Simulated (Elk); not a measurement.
# LiH under changes of volume

One of the cells (8.618 Å³/atom); the others are scaled copies at fixed shape and fractional positions:

```
CELL_PARAMETERS angstrom
0.00000 2.05024 2.05024
2.05024 0.00000 2.05024
2.05024 2.05024 0.00000
ATOMIC_POSITIONS crystal
Li 0.00000 0.00000 0.00000
H 0.50000 0.50000 0.50000
```

* Program: Elk 11.2.3 (patched build)
* Functional: PBE
* Potentials or basis: APW+lo converged
* rgkmax: 10
* k mesh: 11 × 11 × 11
* Occupations: fermi-dirac, width 0.05 eV
* Spin: no spin polarisation

```tsv
volume (Å³/atom)	energy over the lowest point (meV/atom)	gap on the mesh (eV)
7.942	?	?
8.111	0.00	3.18
8.280	0.71	3.19
8.618	4.18	3.21
8.787	6.82	3.22
8.956	10.01	3.23
```

Q: What does the run at 7.942 Å³/atom give?

A: Energy over the lowest point 0.06 meV/atom; gap on the mesh 3.17 eV.

Worked out: A Birch-Murnaghan fit of order 3 (a polynomial in V^(-2/3)) to the other rows has its minimum at 8.04 Å³/atom, just outside them, with B0 = V·E''(V) = 36 GPa and B' = 3.1. It gives 0.05 meV/atom at 7.942 Å³/atom, against the run's 0.06. 

Energies are extrapolated to zero smearing.

Caveats: an odd mesh through Γ misses points on the zone boundary, where band edges often lie.

Cost: 6 timed runs behind this (PBE equation of state; inputs of 2 atoms) needed 39 to 49 s of wall time each (median 44 s), on 4 threads of Arm Neoverse V1. Launch command: `OMP_NUM_THREADS=4 elk`. The hosts were shared, so the times are rough.
